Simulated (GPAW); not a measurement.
The system is TaW.

```
Ta W
1.0
     1.61413   -2.30703    0.00000
     1.61413    2.30703    0.00000
     0.00000    0.00000    4.52140
Ta W
1 1
Direct
  0.08493 0.98341 0.99255
  0.41507 0.51659 0.50745
```

The cell comes from a database or a generator and needn't be the stable form of this composition.

The cell isn't the ideal one: all atoms moved at random, sigma 0.4 Å a component.

* Program: GPAW 26.7.0
* Task: relaxation of the atoms
* Functional: AM05
* Potentials or basis: PAW data sets generated in the run's folder for this functional
* Cutoff: 600 eV
* Basis: pw
* k mesh: 9 × 9 × 5
* Occupations: fermi-dirac, width 0.05 eV
* Spin: no spin polarisation

At the start: volume 16.84 Å³/atom.

Question: Where does the relaxation end?

Answer: Over 8 steps the energy falls by 351.0 meV/atom; space group Cmmm (No. 65, to 0.05 Å).

Step by step:
| step | energy change (eV) | largest force (eV/Å) |
| --- | --- | --- |
| 1 | 0.0000 | 2.0758 |
| 2 | -0.1189 | 1.9777 |
| 3 | -0.6169 | 1.2548 |
| 4 | -0.6458 | 1.0687 |
| 5 | -0.6957 | 0.3764 |
| 6 | -0.7019 | 0.0404 |
| 7 | -0.7020 | 0.0203 |
| 8 | -0.7020 | 0.0126 |

Final structure:
```cif
data_structure
_symmetry_space_group_name_H-M 'P 1'
_symmetry_Int_Tables_number 1
_cell_length_a 2.8156
_cell_length_b 2.8156
_cell_length_c 4.5214
_cell_angle_alpha 90.000
_cell_angle_beta 90.000
_cell_angle_gamma 110.042
_cell_volume 33.67
loop_
_atom_site_label
_atom_site_type_symbol
_atom_site_fract_x
_atom_site_fract_y
_atom_site_fract_z
_atom_site_occupancy
Ta1 Ta 0.99996 0.99971 0.99997 1
W1 W 0.50004 0.50029 0.50003 1
```

Caveat: the real-space grid changes only in steps as the cell moves.

The AM05 relaxation behind this (2 atoms in its input) took 9.7 min of wall time on one thread of AMD EPYC 7R43 (Zen 3). The host was shared with other jobs.
